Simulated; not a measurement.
# TaRu: energy landscapes, part 2 of 4

Aim: for TaRu, disturb the structure and relax it again and break the symmetry and see whether a relaxation comes back.

DFT r2SCAN, scalar-relativistic, plane waves, PAW.

## (5) Relaxation of the disturbed structure

The input, input.yaml:

```yaml
crystal:
  lattice:
    - [3.3591490319, 0.3616040008, -0.0247129875]
    - [0.3616040008, 2.8444296672, 0.1708796674]
    - [-0.0247129875, 0.1708796674, 3.2610104083]
  atoms:
    - { symbol: Ta, position: [0.4996011798, 0.5004212002, 0.5002096785] }
    - { symbol: Ru, position: [0.0003988202, -0.0004212002, -0.0002096785] }
basis:
  ecutwfc: 500
kpoints:
  mp_grid: { grid: [10, 10, 10] }
hamiltonian:
  xc: r2scan
scf:
  occupations: { method: gaussian, width: 0.15 }
output:
  forces: true
  stress: true
  eigenvalues: true
  write_density: true
  write_potential: true
  elf: true
  volumetric_format: npy
relax:
  adjacent_minimum: "off"
  f_tol: 0.01
  max_steps: 80
  cell: { stress_tol: 0.1 }
```

The run is started by

```
> dft run input.yaml --threads 1 --pin off --max-ram 2560MiB --backend cpu --events-out ev --progress --plain --runs-dir out
```

What it wrote:

```text
Warning: RAYON_NUM_THREADS=1 ignored (pool sized by the plan → 1); use --threads N
Engine: dft, x86_64-unknown-linux-gnu
Pseudopotentials: kind: paw
Pseudopotential: Ta, paw, valence charge 13, recommended cutoff 500 eV (meta_gga), Ta.paw
Pseudopotential: Ru, paw, valence charge 16, recommended cutoff 500 eV (meta_gga), Ru.paw
Functional definition: r2SCAN
  parameter k0 = 0.174
  parameter k1 = 0.065
  parameter a1 = 4.9479
  exchange = r2scan_x(k0 = k0, k1 = k1, a1 = a1)
  correlation = r2scan_c
Crystal: 2 atoms, lattice volume = 30.629 Å³
Basis set: ecut = 500 eV, 779 PW (Γ), exchange–correlation on 100×96×96 points (64 copies of the dense FFT grid, shifted against one another)
Bands: 19, of which v1, the nominal top of the filled ones, is band 15 counted from 1 (14 counted from 0)
Symmetry: 1 space group operations
Space group: P1 (ITA 1), of the structure as read, at distance tolerance 3.1e-5 Å
k-points: 504 of 1000 (time reversal used)
Non-local potential: Ta, projectors of the file, l = 0: 3, l = 1: 2, l = 2: 2, l = 3: 1
Non-local potential: Ru, projectors of the file, l = 0: 3, l = 1: 2, l = 2: 2, l = 3: 1
PAW form: soft (Blöchl's): semilocal exchange-correlation on the pseudo side does not see the compensation charge
PAW frozen core: Ta, regenerated for the run's functional (the file was generated under x = pbe(κ = 0.804, μ = 0.2195149727645171), c = pbe(β = 0.06672455060314922))
PAW frozen core: Ru, regenerated for the run's functional (the file was generated under x = pbe(κ = 0.804, μ = 0.2195149727645171), c = pbe(β = 0.06672455060314922))
PAW one-centre angular grid: Ta, 590 points (default); XC on 160 Gauss nodes
PAW one-centre angular grid: Ru, 590 points (default); XC on 160 Gauss nodes
Initial density: superposition of atomic densities (neutral atoms: chi_scale 0, normalization atom), corrected by the library's trained network
Initial wavefunctions: pseudopotential atomic-orbital guess
Functional: x = r2scan, c = r2scan; τ floored in thin density (d = 2e-4 eV/Å³)
SCF iter   1: F=—  HF=-15834.966933 eV  |F-HF|=—  |Δ(HF+E_count)|=         —  Δρ=1.04e-2  dr2=2.46e-2  dr2_τ=3.18e-2  ethr=1.77e-3  ⟨swp⟩=5.1  Hψ=42872  notcnv=0
preconditioner: auto → Kerker (q_TF=auto, 2.704 Å⁻¹)  [metal: Δε(μ)=0.005 eV  Ē_g=6.226 eV  σ=0.150 eV  W_gap=0.02  n_scr=10 (ndim 8)  ℏωp=24.2 eV  f_vac=0.000  D(μ)=1.88/eV (n_scr^D=20)]
SCF iter   2: F=—  HF=-15834.992824 eV  |F-HF|=—  |Δ(HF+E_count)|=   2.59e-2  Δρ=6.13e-3  dr2=9.27e-3  dr2_τ=5.00e-4  ethr=8.50e-5  ⟨swp⟩=2.1  Hψ=16923  notcnv=0
SCF iter   3: F=—  HF=-15834.992913 eV  |F-HF|=—  |Δ(HF+E_count)|=   8.91e-5  Δρ=1.56e-3  dr2=1.00e-3  dr2_τ=9.13e-5  ethr=3.20e-5  ⟨swp⟩=2.5  Hψ=15398  notcnv=0
SCF iter   4: F=—  HF=-15834.992915 eV  |F-HF|=—  |Δ(HF+E_count)|=   2.76e-6  Δρ=1.47e-3  dr2=1.14e-3  dr2_τ=1.43e-4  ethr=3.45e-6  ⟨swp⟩=2.0  Hψ=14535  notcnv=0
SCF iter   5: F=—  HF=-15834.992794 eV  |F-HF|=—  |Δ(HF+E_count)|=   1.22e-4  Δρ=2.80e-4  dr2=2.15e-5  dr2_τ=1.01e-6  ethr=3.45e-6  ⟨swp⟩=1.3  Hψ=9773  notcnv=0
SCF iter   6: F=—  HF=-15834.992792 eV  |F-HF|=—  |Δ(HF+E_count)|=   1.10e-6  Δρ=6.52e-5  dr2=1.84e-6  dr2_τ=1.01e-7  ethr=7.42e-8  ⟨swp⟩=2.2  Hψ=15275  notcnv=0
SCF iter   7: F=—  HF=-15834.992792 eV  |F-HF|=—  |Δ(HF+E_count)|=   1.96e-8  Δρ=2.55e-5  dr2=3.42e-7  dr2_τ=1.97e-8  ethr=6.33e-9  ⟨swp⟩=1.2  Hψ=10903  notcnv=0
SCF iter   8: F=-15834.992792 eV  HF=-15834.992792 eV  |F-HF|=1.98e-9  |Δ(HF+E_count)|=   2.95e-8  Δρ=3.65e-6  dr2=4.75e-9  dr2_τ=2.34e-10  ethr=3.45e-10  ⟨swp⟩=9.0  Hψ=56719  notcnv=0
SCF 1 converged in 8 iterations: F = -15834.992792 eV  dr2 = 4.75e-9
relax step   1: F+E_penalty+E_count = -15834.99279245 eV  Δ(F+E_penalty+E_count) = +0.000e0 eV  max|allowed force component| = 2.762e-2 eV/Å  Δτ_max = 0.0000 Å  P = +16.275 GPa  Ω = 30.629 Å³  (8 SCF iters, dr2 threshold 1.00e-7 eV, accepted)
Crystal: 2 atoms, lattice volume = 32.099 Å³
Basis set: ecut = 500 eV, 823 PW (Γ), exchange–correlation on 100×96×96 points (64 copies of the dense FFT grid, shifted against one another)
Initial density: handed on by an earlier stage of this run
Initial wavefunctions: those handed on with the density
iter 1 solved again at ethr=2.59e-4 eV; its pass at ethr=3.10e-3 eV (dr2=7.52e-2 eV) is discarded
SCF iter   1: F=—  HF=-15835.124450 eV  |F-HF|=—  |Δ(HF+E_count)|=         —  Δρ=1.20e-2  dr2=7.52e-2  dr2_τ=1.57e-1  ethr=2.59e-4  ⟨swp⟩=1.0  Hψ=54051  notcnv=0
preconditioner: auto → Kerker (q_TF=auto, 2.683 Å⁻¹)  [metal: Δε(μ)=0.008 eV  Ē_g=5.833 eV  σ=0.150 eV  W_gap=0.03  n_scr=10 (ndim 8)  ℏωp=23.6 eV  f_vac=0.000  D(μ)=2.12/eV (n_scr^D=22)]
SCF iter   2: F=—  HF=-15835.283593 eV  |F-HF|=—  |Δ(HF+E_count)|=   1.59e-1  Δρ=9.81e-3  dr2=3.71e-2  dr2_τ=8.70e-3  ethr=2.59e-4  ⟨swp⟩=2.0  Hψ=17691  notcnv=0
SCF iter   3: F=—  HF=-15835.280664 eV  |F-HF|=—  |Δ(HF+E_count)|=   2.93e-3  Δρ=3.98e-3  dr2=3.43e-3  dr2_τ=1.38e-4  ethr=1.28e-4  ⟨swp⟩=1.0  Hψ=10260  notcnv=0
SCF iter   4: F=—  HF=-15835.280675 eV  |F-HF|=—  |Δ(HF+E_count)|=   1.10e-5  Δρ=1.58e-3  dr2=1.19e-3  dr2_τ=8.03e-5  ethr=1.18e-5  ⟨swp⟩=2.1  Hψ=15224  notcnv=0
SCF iter   5: F=—  HF=-15835.280599 eV  |F-HF|=—  |Δ(HF+E_count)|=   7.61e-5  Δρ=6.37e-4  dr2=1.56e-4  dr2_τ=7.85e-6  ethr=4.09e-6  ⟨swp⟩=1.0  Hψ=9754  notcnv=0
SCF iter   6: F=—  HF=-15835.280587 eV  |F-HF|=—  |Δ(HF+E_count)|=   1.12e-5  Δρ=1.18e-4  dr2=3.47e-6  dr2_τ=2.54e-7  ethr=5.39e-7  ⟨swp⟩=1.2  Hψ=10166  notcnv=0
SCF iter   7: F=—  HF=-15835.280588 eV  |F-HF|=—  |Δ(HF+E_count)|=   4.80e-7  Δρ=6.24e-5  dr2=1.44e-6  dr2_τ=8.75e-8  ethr=1.20e-8  ⟨swp⟩=2.4  Hψ=16283  notcnv=0
SCF iter   8: F=-15835.280588 eV  HF=-15835.280588 eV  |F-HF|=7.56e-8  |Δ(HF+E_count)|=   8.71e-8  Δρ=1.86e-5  dr2=1.28e-7  dr2_τ=5.99e-9  ethr=6.90e-10  ⟨swp⟩=7.8  Hψ=62690  notcnv=0
SCF 2 converged in 8 iterations: F = -15835.280588 eV  dr2 = 1.28e-7
relax step   2: F+E_penalty+E_count = -15835.28058779 eV  Δ(F+E_penalty+E_count) = -2.878e-1 eV  max|allowed force component| = 9.769e-3 eV/Å  Δτ_max = 0.0009 Å  P = +0.213 GPa  Ω = 32.099 Å³  energy of the carried Pulay correction = -8.408e-4 eV  (8 SCF iters, dr2 threshold 2.00e-7 eV, accepted)
Crystal: 2 atoms, lattice volume = 31.637 Å³
Basis set: ecut = 500 eV, 803 PW (Γ), exchange–correlation on 100×96×96 points (64 copies of the dense FFT grid, shifted against one another)
iter 1 solved again at ethr=2.39e-4 eV; its pass at ethr=3.10e-3 eV (dr2=6.93e-2 eV) is discarded
SCF iter   1: F=—  HF=-15835.381475 eV  |F-HF|=—  |Δ(HF+E_count)|=         —  Δρ=1.41e-2  dr2=6.82e-2  dr2_τ=1.55e-1  ethr=2.39e-4  ⟨swp⟩=1.0  Hψ=60092  notcnv=0
preconditioner: auto → none  [metal: Δε(μ)=0.001 eV  Ē_g=5.864 eV  σ=0.150 eV  W_gap=0.00  n_scr=8 (ndim 8)  ℏωp=23.8 eV  f_vac=0.000  D(μ)=2.16/eV (n_scr^D=24)]
SCF iter   2: F=—  HF=-15835.569113 eV  |F-HF|=—  |Δ(HF+E_count)|=   1.88e-1  Δρ=2.63e-2  dr2=3.87e-1  dr2_τ=3.28e-2  ethr=2.35e-4  ⟨swp⟩=2.0  Hψ=17999  notcnv=0  recentre
SCF iter   3: F=—  HF=-15835.523253 eV  |F-HF|=—  |Δ(HF+E_count)|=   4.59e-2  Δρ=7.92e-3  dr2=1.39e-2  dr2_τ=5.11e-4  ethr=2.35e-4  ⟨swp⟩=2.2  Hψ=17173  notcnv=0  defer=15
SCF iter   4: F=—  HF=-15835.523942 eV  |F-HF|=—  |Δ(HF+E_count)|=   6.88e-4  Δρ=3.02e-3  dr2=7.67e-4  dr2_τ=2.25e-4  ethr=4.78e-5  ⟨swp⟩=1.5  Hψ=13549  notcnv=0  defer=15
SCF iter   5: F=—  HF=-15835.524489 eV  |F-HF|=—  |Δ(HF+E_count)|=   5.47e-4  Δρ=7.08e-4  dr2=5.57e-5  dr2_τ=4.29e-6  ethr=2.64e-6  ⟨swp⟩=2.6  Hψ=16171  notcnv=0  defer=15
SCF iter   6: F=—  HF=-15835.524510 eV  |F-HF|=—  |Δ(HF+E_count)|=   2.10e-5  Δρ=1.14e-4  dr2=3.29e-6  dr2_τ=3.95e-7  ethr=1.92e-7  ⟨swp⟩=2.2  Hψ=14916  notcnv=0  defer=15
SCF iter   7: F=—  HF=-15835.524510 eV  |F-HF|=—  |Δ(HF+E_count)|=   3.72e-7  Δρ=4.51e-5  dr2=4.38e-7  dr2_τ=2.28e-8  ethr=1.13e-8  ⟨swp⟩=2.2  Hψ=13603  notcnv=0  defer=15
SCF iter   8: F=-15835.524510 eV  HF=-15835.524510 eV  |F-HF|=4.11e-9  |Δ(HF+E_count)|=   4.92e-8  Δρ=1.83e-5  dr2=7.96e-8  dr2_τ=3.48e-9  ethr=6.90e-10  ⟨swp⟩=8.8  Hψ=58844  notcnv=0
SCF 3 converged in 8 iterations: F = -15835.524510 eV  dr2 = 7.96e-8
relax step   3: F+E_penalty+E_count = -15835.52451019 eV  Δ(F+E_penalty+E_count) = -2.439e-1 eV  max|allowed force component| = 3.058e-3 eV/Å  Δτ_max = 0.0008 Å  P = +0.734 GPa  Ω = 31.637 Å³  energy of the carried Pulay correction = -5.806e-4 eV  (8 SCF iters, dr2 threshold 2.00e-7 eV, accepted)
[... 13 lines left out ...]
relax step   4: F+E_penalty+E_count = -15835.68035187 eV  Δ(F+E_penalty+E_count) = -1.558e-1 eV  max|allowed force component| = 2.625e-3 eV/Å  Δτ_max = 0.0003 Å  P = +1.792 GPa  Ω = 31.352 Å³  energy of the carried Pulay correction = -4.183e-4 eV  (8 SCF iters, dr2 threshold 2.00e-7 eV, accepted)
[... 12 lines left out ...]
relax step   5: F+E_penalty+E_count = -15835.68550689 eV  Δ(F+E_penalty+E_count) = -5.155e-3 eV  max|allowed force component| = 1.676e-3 eV/Å  Δτ_max = 0.0002 Å  P = +3.014 GPa  Ω = 31.152 Å³  energy of the carried Pulay correction = -3.039e-4 eV  (7 SCF iters, dr2 threshold 2.00e-7 eV, accepted)
[... 14 lines left out ...]
relax step   6: F+E_penalty+E_count = -15835.73464937 eV  Δ(F+E_penalty+E_count) = -4.914e-2 eV  max|allowed force component| = 7.891e-5 eV/Å  Δτ_max = 0.0002 Å  P = +0.396 GPa  Ω = 31.401 Å³  energy of the carried Pulay correction = -4.467e-4 eV  (8 SCF iters, dr2 threshold 2.00e-7 eV, accepted)
[... 11 lines left out ...]
relax step   7: F+E_penalty+E_count = -15835.73620023 eV  Δ(F+E_penalty+E_count) = -1.551e-3 eV  max|allowed force component| = 1.710e-5 eV/Å  Δτ_max = 0.0000 Å  P = +0.117 GPa  Ω = 31.427 Å³  energy of the carried Pulay correction = -4.614e-4 eV  (6 SCF iters, dr2 threshold 2.00e-7 eV, accepted)
[... 10 lines left out ...]
relax step   8: F+E_penalty+E_count = -15835.73609684 eV  Δ(F+E_penalty+E_count) = +1.034e-4 eV  max|allowed force component| = 7.686e-6 eV/Å  Δτ_max = 0.0000 Å  P = -0.544 GPa  Ω = 31.506 Å³  energy of the carried Pulay correction = -5.061e-4 eV  (5 SCF iters, dr2 threshold 2.00e-7 eV, rejected (line search))
[... 13 lines left out ...]
relax step   9: F+E_penalty+E_count = -15835.73626867 eV  Δ(F+E_penalty+E_count) = -6.844e-5 eV  max|allowed force component| = 8.718e-6 eV/Å  Δτ_max = 0.0000 Å  P = +0.042 GPa  Ω = 31.436 Å³  energy of the carried Pulay correction = -4.663e-4 eV  (9 SCF iters, accepted)
Crystal: 2 atoms, lattice volume = 31.441 Å³
Basis set: ecut = 500 eV, 811 PW (Γ), exchange–correlation on 100×96×96 points (64 copies of the dense FFT grid, shifted against one another)
iter 1 solved again at ethr=2.34e-8 eV; its pass at ethr=3.10e-3 eV (dr2=6.79e-6 eV) is discarded
SCF iter   1: F=—  HF=-15835.736235 eV  |F-HF|=—  |Δ(HF+E_count)|=         —  Δρ=2.13e-4  dr2=7.59e-6  dr2_τ=5.00e-5  ethr=2.34e-8  ⟨swp⟩=3.4  Hψ=54427  notcnv=0
preconditioner: auto → none  [metal: Δε(μ)=0.001 eV  Ē_g=5.899 eV  σ=0.150 eV  W_gap=0.01  n_scr=6 (ndim 8)  ℏωp=23.9 eV  f_vac=0.000  D(μ)=2.03/eV (n_scr^D=18)]
SCF iter   2: F=—  HF=-15835.736284 eV  |F-HF|=—  |Δ(HF+E_count)|=   4.89e-5  Δρ=1.71e-4  dr2=1.14e-5  dr2_τ=9.95e-7  ethr=2.34e-8  ⟨swp⟩=2.0  Hψ=16981  notcnv=0
SCF iter   3: F=—  HF=-15835.736284 eV  |F-HF|=—  |Δ(HF+E_count)|=   3.83e-8  Δρ=1.49e-4  dr2=9.48e-6  dr2_τ=8.60e-7  ethr=2.34e-8  ⟨swp⟩=2.0  Hψ=12910  notcnv=0
SCF iter   4: F=—  HF=-15835.736283 eV  |F-HF|=—  |Δ(HF+E_count)|=   7.68e-7  Δρ=6.33e-5  dr2=9.38e-7  dr2_τ=1.58e-8  ethr=2.34e-8  ⟨swp⟩=1.1  Hψ=9611  notcnv=0
SCF iter   5: F=—  HF=-15835.736283 eV  |F-HF|=—  |Δ(HF+E_count)|=   1.12e-7  Δρ=1.74e-5  dr2=9.52e-8  dr2_τ=1.79e-9  ethr=3.24e-9  ⟨swp⟩=1.0  Hψ=9619  notcnv=0
SCF iter   6: F=-15835.736283 eV  HF=-15835.736283 eV  |F-HF|=1.84e-10  |Δ(HF+E_count)|=   7.33e-9  Δρ=1.97e-6  dr2=5.91e-10  dr2_τ=1.17e-10  ethr=1.77e-10  ⟨swp⟩=8.0  Hψ=54676  notcnv=0
SCF 10 converged in 6 iterations: F = -15835.736283 eV  dr2 = 5.91e-10
relax step  10: F+E_penalty+E_count = -15835.73628292 eV  Δ(F+E_penalty+E_count) = -1.424e-5 eV  max|allowed force component| = 1.824e-6 eV/Å  Δτ_max = 0.0000 Å  P = -0.001 GPa  Ω = 31.441 Å³  energy of the carried Pulay correction = -4.690e-4 eV  (6 SCF iters, dr2 threshold 5.13e-8 eV, accepted)
Initial wavefunctions: pseudopotential atomic-orbital guess (no wavefunctions were taken with the density)
iter 1 solved again at ethr=1.41e-7 eV; its pass at ethr=3.10e-3 eV (dr2=4.09e-5 eV) is discarded
SCF iter   1: F=—  HF=-15835.738196 eV  |F-HF|=—  |Δ(HF+E_count)|=         —  Δρ=9.25e-4  dr2=1.94e-5  dr2_τ=1.14e-4  ethr=1.41e-7  ⟨swp⟩=3.0  Hψ=69224  notcnv=0
SCF iter   2: F=—  HF=-15835.738537 eV  |F-HF|=—  |Δ(HF+E_count)|=   3.40e-4  Δρ=4.68e-4  dr2=1.39e-5  dr2_τ=2.23e-5  ethr=6.68e-8  ⟨swp⟩=2.1  Hψ=13030  notcnv=0
SCF iter   3: F=—  HF=-15835.738651 eV  |F-HF|=—  |Δ(HF+E_count)|=   1.15e-4  Δρ=4.62e-4  dr2=1.01e-4  dr2_τ=1.19e-5  ethr=4.79e-8  ⟨swp⟩=2.0  Hψ=16020  notcnv=0  recentre
SCF iter   4: F=—  HF=-15835.738660 eV  |F-HF|=—  |Δ(HF+E_count)|=   8.46e-6  Δρ=6.14e-5  dr2=2.03e-7  dr2_τ=3.10e-7  ethr=4.79e-8  ⟨swp⟩=2.0  Hψ=12924  notcnv=0
SCF iter   5: F=—  HF=-15835.738663 eV  |F-HF|=—  |Δ(HF+E_count)|=   3.30e-6  Δρ=7.30e-6  dr2=7.42e-9  dr2_τ=6.11e-9  ethr=7.00e-10  ⟨swp⟩=2.0  Hψ=16938  notcnv=0
SCF iter   6: F=—  HF=-15835.738663 eV  |F-HF|=—  |Δ(HF+E_count)|=   6.31e-9  Δρ=2.92e-6  dr2=8.04e-10  dr2_τ=2.92e-10  ethr=2.56e-11  ⟨swp⟩=2.0  Hψ=14225  notcnv=0
```

Wall time 9.5 min (1 thread of Intel Xeon Platinum 8488C (Sapphire Rapids), shared host).

The run hit its time limit, so its numbers aren't used.

## (6) Breaking the symmetry

All atoms moved at random, sigma 0.25 Å a component. Displacements in the unstrained cell, with the mean shift removed:

```tsv
atom	ux (Å)	uy (Å)	uz (Å)
Ta1	-0.060	0.106	-0.140
Ru2	0.060	-0.106	0.140
```

## (7) The disturbed cell, one point

The input, input.yaml:

```yaml
crystal:
  lattice:
    - [3.1548630358, 0.0, 0.0]
    - [0.0, 3.1548630358, 0.0]
    - [0.0, 0.0, 3.1548630358]
  atoms:
    - { symbol: Ta, position: [0.4810335296, 0.533717447, 0.4556677115] }
    - { symbol: Ru, position: [0.0189664704, -0.033717447, 0.0443322885] }
basis:
  ecutwfc: 500
kpoints:
  mp_grid: { grid: [10, 10, 10] }
hamiltonian:
  xc: r2scan
scf:
  occupations: { method: gaussian, width: 0.15 }
output:
  forces: true
  stress: true
  eigenvalues: true
```

The run is started by

```
> dft run input.yaml --threads 1 --pin off --max-ram 2560MiB --backend cpu --events-out ev --progress --plain --runs-dir out
```

What it wrote, cut to the lines that bear on the results:

```text
Warning: RAYON_NUM_THREADS=1 ignored (pool sized by the plan → 1); use --threads N
[...]
Pseudopotentials: kind: paw
Pseudopotential: Ta, paw, valence charge 13, recommended cutoff 500 eV (meta_gga), Ta.paw
Pseudopotential: Ru, paw, valence charge 16, recommended cutoff 500 eV (meta_gga), Ru.paw
Functional definition: r2SCAN
[...]
Crystal: 2 atoms, lattice volume = 31.401 Å³
[...]
--- Stress (GPa, compression-positive) ---
       14.972391      -2.850737       3.366584
       -2.850736      11.871801      -5.345799
        3.366584      -5.345799       8.313477
  P = ⅓ Tr σ = 11.7192 GPa (117.192 kbar)
--- Band table (eV; the first three rows and the last of 504) ---
  k-point 0: bands = ["-53.7019", "-48.5417", "-23.0210", "-22.9124", "-22.8610", "-14.2865", "-14.2776", "-14.2717", "12.4850", "15.2716", "15.5846", "18.6180", "19.4041", "19.4276", "22.1463", "22.8870", "25.3658", "25.4766", "26.6746"]
[...]
```

Run time: 43 s. Hardware: 1 thread of Intel Xeon Platinum 8488C (Sapphire Rapids), shared host; peak memory 0.72 GiB.

(Continued in part 3 of 4.)
